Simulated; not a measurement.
# LiCuAuO2 (P1): convergence with k mesh

Aim: find how far k mesh must go before the results for LiCuAuO2 settle, at PBE. This setting moves, with any that are tied to it; all else stays.

Everything below comes from runs of the program. Logs are shortened: lines on timing, memory, paths and dates and some standing lists are left out, and cuts for length are marked.

## (1) The cell of the first run

The typed cell holds 5 atoms: a = 6.691 Å, b = 6.691 Å, c = 6.691 Å, α = 28.32°, β = 28.32°, γ = 28.32°.

The cell comes from a database or a generator and needn't be the stable form of this composition.

The cell isn't the ideal one: atoms moved at random, drawn with an rms of 0.05 Å.

## (2) With k mesh 3 × 3 × 3

Contents of input.yaml:

```yaml
crystal:
  lattice:
    - [1.6371994655, 0.9452375521, 6.418816]
    - [-1.6371994655, 0.9452375521, 6.418816]
    - [0.0, -1.8904751042, 6.418816]
  atoms:
    - { symbol: Au, position: [0.993767, 0.985784, 0.999352] }
    - { symbol: Cu, position: [0.524187, 0.497285, 0.52097] }
    - { symbol: O, position: [0.092457, 0.090392, 0.114919] }
    - { symbol: O, position: [0.888495, 0.889058, 0.870513] }
    - { symbol: Li, position: [0.738562, 0.778419, 0.75586] }
hamiltonian:
  xc: pbe
  pseudopotentials: { kind: paw }
kpoints:
  mp_grid: { grid: [3, 3, 3] }
scf:
  occupations: { method: methfessel_paxton, width: 0.05 }
output:
  forces: true
  stress: true
  eigenvalues: true
```

Potentials or basis: built-in PAW.

Command:

```sh
$ dft run input.yaml --threads 2 --pin off --max-ram 5632MiB --backend cpu --events-out ev --progress --plain --runs-dir out
```

Run time: 1.7 s. Hardware: 2 threads of Arm Neoverse V2, shared host; peak memory 0.32 GiB.

Results:

- Free energy: -21112.6030 eV
- Pressure: -2.3 GPa
- Largest force: 0.999 eV/Å
- Band gap on the k mesh: none (metal or under the smearing width)

## (3) With k mesh 4 × 4 × 4

Changes to input.yaml since step 2:

```diff
@@ -15,3 +15,3 @@
 kpoints:
-  mp_grid: { grid: [3, 3, 3] }
+  mp_grid: { grid: [4, 4, 4] }
 scf:
```

Potentials or basis: built-in PAW.

Command:

```sh
$ dft run input.yaml --threads 2 --pin off --max-ram 5632MiB --backend cpu --events-out ev --progress --plain --runs-dir out
```

It took 3.1 s on 2 threads of Arm Neoverse V2, shared host; peak memory 0.34 GiB.

Results:

```
Free energy            : -21112.3501 eV
Pressure               : -0.1 GPa
Largest force          : 1.066 eV/Å
Band gap on the k mesh : none (metal or under the smearing width)
```

## (4) With k mesh 5 × 5 × 5

Changes to input.yaml since step 3:

```diff
@@ -15,3 +15,3 @@
 kpoints:
-  mp_grid: { grid: [4, 4, 4] }
+  mp_grid: { grid: [5, 5, 5] }
 scf:
```

Command:

```sh
$ dft run input.yaml --threads 2 --pin off --max-ram 5632MiB --backend cpu --events-out ev --progress --plain --runs-dir out
```

It took 5 s on 2 threads of Arm Neoverse V2, shared host; peak memory 0.37 GiB.

What came out:

```
Free energy            : -21112.3978 eV
Pressure               : -0.9 GPa
Largest force          : 1.046 eV/Å
Band gap on the k mesh : none (metal or under the smearing width)
```

## (5) With k mesh 7 × 7 × 7

Changes to input.yaml since step 4:

```diff
@@ -15,3 +15,3 @@
 kpoints:
-  mp_grid: { grid: [5, 5, 5] }
+  mp_grid: { grid: [7, 7, 7] }
 scf:
```

Command:

```sh
$ dft run input.yaml --threads 2 --pin off --max-ram 5632MiB --backend cpu --events-out ev --progress --plain --runs-dir out
```

Wall time 14 s (2 threads of Arm Neoverse V2, shared host); peak memory 0.5 GiB.

What came out:

```
Free energy            : -21112.3823 eV
Pressure               : -0.8 GPa
Largest force          : 1.055 eV/Å
Band gap on the k mesh : none (metal or under the smearing width)
```

## (6) With k mesh 8 × 8 × 8

Changes to input.yaml since step 5:

```diff
@@ -15,3 +15,3 @@
 kpoints:
-  mp_grid: { grid: [7, 7, 7] }
+  mp_grid: { grid: [8, 8, 8] }
 scf:
```

Potentials or basis: built-in PAW.

Command:

```sh
$ dft run input.yaml --threads 2 --pin off --max-ram 5632MiB --backend cpu --events-out ev --progress --plain --runs-dir out
```

Wall time 18 s (2 threads of Arm Neoverse V2, shared host); peak memory 0.61 GiB.

The run converged. Its results:

```yaml
Free_energy: -21112.3817 eV
Pressure: -0.8 GPa
Largest_force: 1.057 eV/Å
Band_gap_on_the_k_mesh: none (metal or under the smearing width)
```

## (7) With k mesh 11 × 11 × 11

Changes to input.yaml since step 6:

```diff
@@ -15,3 +15,3 @@
 kpoints:
-  mp_grid: { grid: [8, 8, 8] }
+  mp_grid: { grid: [11, 11, 11] }
 scf:
```

Command:

```sh
$ dft run input.yaml --threads 2 --pin off --max-ram 5632MiB --backend cpu --events-out ev --progress --plain --runs-dir out
```

Wall time 52 s (2 threads of Arm Neoverse V2, shared host); peak memory 1.1 GiB.

The run converged. Its results:

```yaml
Free_energy: -21112.3810 eV
Pressure: -0.8 GPa
Largest_force: 1.055 eV/Å
Band_gap_on_the_k_mesh: none (metal or under the smearing width)
```

## (8) With k mesh 13 × 13 × 13

Changes to input.yaml since step 7:

```diff
@@ -15,3 +15,3 @@
 kpoints:
-  mp_grid: { grid: [11, 11, 11] }
+  mp_grid: { grid: [13, 13, 13] }
 scf:
```

Command:

```sh
$ dft run input.yaml --threads 2 --pin off --max-ram 5632MiB --backend cpu --events-out ev --progress --plain --runs-dir out
```

Wall time 84 s (2 threads of Arm Neoverse V2, shared host); peak memory 1.6 GiB.

It converged, with:

- Free energy: -21112.3809 eV
- Pressure: -0.8 GPa
- Largest force: 1.056 eV/Å
- Band gap on the k mesh: none (metal or under the smearing width)

## (9) With k mesh 15 × 15 × 15

Changes to input.yaml since step 8:

```diff
@@ -15,3 +15,3 @@
 kpoints:
-  mp_grid: { grid: [13, 13, 13] }
+  mp_grid: { grid: [15, 15, 15] }
 scf:
```

Potentials or basis: built-in PAW.

Command:

```sh
$ dft run input.yaml --threads 2 --pin off --max-ram 5632MiB --backend cpu --events-out ev --progress --plain --runs-dir out
```

Log:

```text
Warning: RAYON_NUM_THREADS=2 ignored (pool sized by the plan → 2); use --threads N
basis.fft_grid_basis auto: the FFT boxes are laid along the combinations [[1, 0, -1], [0, 1, -1], [0, 0, 1]] of the cell's own vectors, 3.274, 3.274 and 6.691 Å long. The dense box has 24×24×45 points. Along the cell's own vectors, as sized, it would have 45×45×45, 3.52 times as many. basis.fft_grid_basis: typed keeps the cell's own vectors: state it where this run's energies or levels are differenced outside the engine with another run's, or held beside a run that keeps those vectors.
Engine: dft, aarch64-unknown-linux-gnu
Pseudopotentials: kind: paw
Pseudopotential: Au, paw, valence charge 19, recommended cutoff 420 eV (normal), Au.paw
Pseudopotential: Cu, paw, valence charge 19, recommended cutoff 420 eV (normal), Cu.paw
Pseudopotential: O, paw, valence charge 6, recommended cutoff 420 eV (normal), O.paw
Pseudopotential: Li, paw, valence charge 3, recommended cutoff 420 eV (normal), Li.paw
Functional definition: PBE
  parameter kappa = 0.804
  parameter beta = 0.06672455060314922
  exchange = pbe_x(kappa = kappa, mu = beta*pi^2/3)
  correlation = pbe_c(beta = beta)
Crystal: 5 atoms, lattice volume = 59.600 Å³
Basis set: ecut = 420 eV, 1185 PW (Γ), FFT grids on a1−a3, a2−a3, a3, exchange–correlation on 48×48×90 points (8 copies of the dense FFT grid, shifted against one another)
Bands: 32, of which v1, the nominal top of the filled ones, is band 27 counted from 1 (26 counted from 0)
Symmetry: 1 space group operations
Space group: P1 (ITA 1), of the structure as read, at distance tolerance 3.9e-5 Å
k-points: 1688 of 3375 (time reversal used)
Non-local potential: Au, projectors of the file, l = 0: 3, l = 1: 2, l = 2: 2, l = 3: 1
Non-local potential: Cu, projectors of the file, l = 0: 3, l = 1: 2, l = 2: 3, l = 3: 1
Non-local potential: O, projectors of the file, l = 0: 2, l = 1: 2, l = 2: 1
Non-local potential: Li, projectors of the file, l = 0: 3, l = 1: 2, l = 2: 1
PAW form: soft (Blöchl's): semilocal exchange-correlation on the pseudo side does not see the compensation charge
PAW one-centre angular grid: Au, 590 points (default); XC on 64 Gauss nodes
PAW one-centre angular grid: Cu, 590 points (default); XC on 64 Gauss nodes
PAW one-centre angular grid: O, 110 points (default); XC on 64 Gauss nodes
PAW one-centre angular grid: Li, 110 points (default); XC on 64 Gauss nodes
Initial density: superposition of atomic densities (neutral atoms: chi_scale 0, normalization atom), corrected by the library's trained network
Initial wavefunctions: pseudopotential atomic-orbital guess
Functional: x = pbe(κ = 0.804, μ = 0.2195149727645171), c = pbe(β = 0.06672455060314922)
SCF iter   1: F=—  HF=-21112.390882 eV  |F-HF|=—  |Δ(HF+E_count)|=         —  Δρ=9.92e-3  dr2=8.47e-2  ethr=1.77e-3  ⟨swp⟩=5.9  Hψ=193511  notcnv=0
preconditioner: auto → LDOS  [metal: Δε(μ)=0.000 eV  Ē_g=10.668 eV  σ=0.050 eV  W_gap=0.01  n_scr=22 (ndim 8)  ℏωp=28.5 eV  f_vac=0.022  D(μ)=3.36/eV (n_scr^D=36)  β→1.0]
SCF iter   2: F=—  HF=-21112.383049 eV  |F-HF|=—  |Δ(HF+E_count)|=   7.83e-3  S|Δr|=    0.00e0  Δρ=6.11e-3  dr2=1.88e-2  ethr=1.60e-4  ⟨swp⟩=2.9  Hψ=101985  notcnv=0  defer=1886
SCF iter   3: F=—  HF=-21112.381640 eV  |F-HF|=—  |Δ(HF+E_count)|=   1.41e-3  S|Δr|=    0.00e0  Δρ=3.78e-3  dr2=1.17e-2  ethr=3.54e-5  ⟨swp⟩=2.9  Hψ=92103  notcnv=0  defer=1886
SCF iter   4: F=—  HF=-21112.380786 eV  |F-HF|=—  |Δ(HF+E_count)|=   8.54e-4  S|Δr|=    0.00e0  Δρ=1.00e-3  dr2=1.09e-3  ethr=2.20e-5  ⟨swp⟩=1.0  Hψ=52130  notcnv=0  defer=1886
SCF iter   5: F=—  HF=-21112.380671 eV  |F-HF|=—  |Δ(HF+E_count)|=   1.15e-4  S|Δr|=    0.00e0  Δρ=9.05e-4  dr2=8.19e-4  ethr=2.05e-6  ⟨swp⟩=1.1  Hψ=56099  notcnv=0  defer=1886
SCF iter   6: F=—  HF=-21112.380645 eV  |F-HF|=—  |Δ(HF+E_count)|=   2.63e-5  S|Δr|=    0.00e0  Δρ=9.38e-4  dr2=5.76e-4  ethr=1.55e-6  ⟨swp⟩=1.0  Hψ=52130  notcnv=0  defer=1886
SCF iter   7: F=—  HF=-21112.380584 eV  |F-HF|=—  |Δ(HF+E_count)|=   6.05e-5  S|Δr|=    0.00e0  Δρ=2.53e-4  dr2=4.46e-5  ethr=1.09e-6  ⟨swp⟩=1.0  Hψ=52130  notcnv=0  defer=1886
SCF iter   8: F=—  HF=-21112.380551 eV  |F-HF|=—  |Δ(HF+E_count)|=   3.33e-5  S|Δr|=    0.00e0  Δρ=2.18e-4  dr2=4.05e-5  ethr=8.41e-8  ⟨swp⟩=1.6  Hψ=63901  notcnv=0  defer=1886
SCF iter   9: F=—  HF=-21112.380549 eV  |F-HF|=—  |Δ(HF+E_count)|=   2.15e-6  S|Δr|=    0.00e0  Δρ=8.02e-5  dr2=3.78e-6  ethr=7.64e-8  ⟨swp⟩=1.0  Hψ=52136  notcnv=0  defer=1886
SCF iter  10: F=—  HF=-21112.380549 eV  |F-HF|=—  |Δ(HF+E_count)|=   1.63e-7  S|Δr|=    0.00e0  Δρ=3.55e-5  dr2=6.14e-7  ethr=7.14e-9  ⟨swp⟩=1.0  Hψ=52152  notcnv=0  defer=1886
SCF iter  11: F=—  HF=-21112.380549 eV  |F-HF|=—  |Δ(HF+E_count)|=   5.52e-8  S|Δr|=    0.00e0  Δρ=2.30e-5  dr2=2.58e-7  ethr=1.16e-9  ⟨swp⟩=1.1  Hψ=52271  notcnv=0  defer=1886
SCF iter  12: F=-21112.380548 eV  HF=-21112.380548 eV  |F-HF|=1.08e-8  |Δ(HF+E_count)|=   2.90e-8  S|Δr|=    0.00e0  Δρ=6.87e-6  dr2=1.90e-8  ethr=1.89e-10  ⟨swp⟩=7.0  Hψ=208270  notcnv=0
SCF 1 converged in 12 iterations: F = -21112.380548 eV  dr2 = 1.90e-8
SCF converged after 12 iterations
Stability not checked: this state was not tested for a lower state beside it, because cold or Methfessel-Paxton smearing, or corrected tetrahedra, fill the levels in a way that the test cannot read (fill_not_monotonic; see scf.lower_state_search)
Free energy (F): -21112.380548 eV
Harris-Foulkes:  -21112.380548 eV  (|F-HF|=1.08e-8)
Internal energy: -21112.380064 eV  (E = F + TS)
E sigma→0 (E₀):  -21112.380427 eV
Entropy (-TS):   -0.000484 eV (-0.097 meV/atom)
Fermi energy:    10.339137 eV
--- Per-component energies (eV) ---
  E_band       = -885.224591
  E_kinetic    = 1271.009021
  E_local      = -8101.864899  (includes V_loc(G=0)·N_el)
  E_nonlocal   = 533.461444
  E_hartree    = 3451.730945
  E_xc         = -472.886187
  E_vxc        = -588.847523  (∫ρ·V_xc dr)
  E_paw        = -11709.278386  (= ΣΔE_a)
  E_vpaw       = -902.442091  (= ΣTr[D̂ρ^β])
  E_aug_tail   = 0.006641  (compensation charges beyond the density's cutoff)
  E_ewald      = -6084.558644
  E_smearing   = -0.000484  (= −TS)
  E_closure    = 0.000000  (closes the sum)
  Σ components = -21112.380548   (vs F -21112.380548, Δ=0.00e0)
--- Forces (eV/Å), atoms counted from 1 ---
  atom   1  Au    -0.11825461     0.06927616    -1.04648078
  atom   2  Cu    -0.34778525     0.26421597     0.49624008
  atom   3  O     -0.19385652     0.15751545     0.19566482
  atom   4  O      0.25925713    -0.25561988     0.36336817
  atom   5  Li     0.40064033    -0.23538951    -0.00877440
  max |Σ_I F_I| component: 1.79e-5 eV/Å
--- Stress (GPa, compression-positive) ---
       -0.631232       0.023556      -0.057743
        0.023540       0.472335       0.221066
       -0.057740       0.221068      -2.161481
  P = ⅓ Tr σ = -0.7735 GPa (-7.735 kbar)
--- Band table (eV; the first three rows and the last of 1688) ---
  k-point 0: bands = ["-101.4816", "-94.2718", "-58.9953", "-58.9169", "-58.6911", "-46.0035", "-45.5611", "-45.5553", "-33.4255", "-8.2928", "-7.0301", "3.3855", "5.2833", "5.5149", "5.6615", "7.0697", "7.2439", "7.2590", "7.3083", "7.3654", "8.5279", "8.5653", "8.8020", "8.8705", "9.2407", "10.8389", "10.8912", "11.2945", "15.2522", "16.3107", "20.2576", "22.0574"]
  k-point 1: bands = ["-101.4816", "-94.2718", "-58.9954", "-58.9170", "-58.6911", "-46.0034", "-45.5618", "-45.5564", "-33.4249", "-8.2746", "-7.0302", "3.4217", "5.3435", "5.5183", "5.6194", "7.0855", "7.1960", "7.2521", "7.3114", "7.3668", "8.4435", "8.5293", "8.7606", "8.9321", "9.2640", "10.7483", "10.8552", "11.4297", "15.3737", "16.3241", "20.3049", "22.0032"]
  k-point 2: bands = ["-101.4815", "-94.2717", "-58.9956", "-58.9174", "-58.6910", "-46.0030", "-45.5645", "-45.5589", "-33.4234", "-8.2223", "-7.0308", "3.5238", "5.3565", "5.5637", "5.6406", "6.9720", "7.1531", "7.1966", "7.3065", "7.4834", "8.2848", "8.3934", "8.7463", "9.0254", "9.3073", "10.5359", "10.7549", "11.7469", "15.6815", "16.3884", "20.4249", "21.7168"]
  k-point 1687: bands = ["-101.4813", "-94.2709", "-58.9973", "-58.9195", "-58.6907", "-46.0001", "-45.5940", "-45.5640", "-33.4131", "-7.8374", "-7.0391", "4.2610", "4.5965", "5.4873", "5.8279", "6.2443", "6.7021", "6.8392", "7.9998", "8.3882", "8.5481", "8.6862", "8.9625", "9.0464", "9.6148", "10.0639", "10.1328", "12.5665", "14.8058", "16.5332", "19.4030", "20.3543"]
```

It took 2.3 min on 2 threads of Arm Neoverse V2, shared host; peak memory 2.3 GiB.

Results:

| Property | Result |
| --- | --- |
| Free energy | -21112.3805 eV |
| Pressure | -0.8 GPa |
| Largest force | 1.055 eV/Å |
| Band gap on the k mesh | none (metal or under the smearing width) |

## (10) Summary

```tsv
k mesh	energy less the tightest run, at zero smearing (meV/atom)	pressure (GPa)	largest force (eV/Å)	SCF cycles	CPU time (s)	peak memory (GiB)
3 × 3 × 3	-44.47	-2.30	0.999	13	3.3	0.32
4 × 4 × 4	6.10	-0.13	1.066	12	6	0.34
5 × 5 × 5	-3.40	-0.91	1.046	10	9.8	0.37
7 × 7 × 7	-0.38	-0.84	1.055	11	27	0.5
8 × 8 × 8	-0.18	-0.77	1.057	10	35	0.61
11 × 11 × 11	-0.11	-0.78	1.055	12	100	1.1
13 × 13 × 13	-0.06	-0.78	1.056	12	170	1.6
15 × 15 × 15	0.00	-0.77	1.055	12	270	2.3
```

Against the tightest run, the energy stays within 1 meV/atom from 7 × 7 × 7 on; the pressure stays within 0.1 GPa from 7 × 7 × 7 on; the largest force stays within 0.005 eV/Å from 7 × 7 × 7 on. Meshes of other sizes hit other points, so gaps and Fermi surfaces needn't settle smoothly. The tightest run that finished is the yardstick and may itself not be fully converged.

Caveats: an odd number of electrons without spin polarisation forces a metal; a magnetic or distorted state may lie lower; the run has no spin polarisation; semilocal functionals often make such compounds metallic where correlation or magnetic order opens a gap, which also shifts bond lengths.
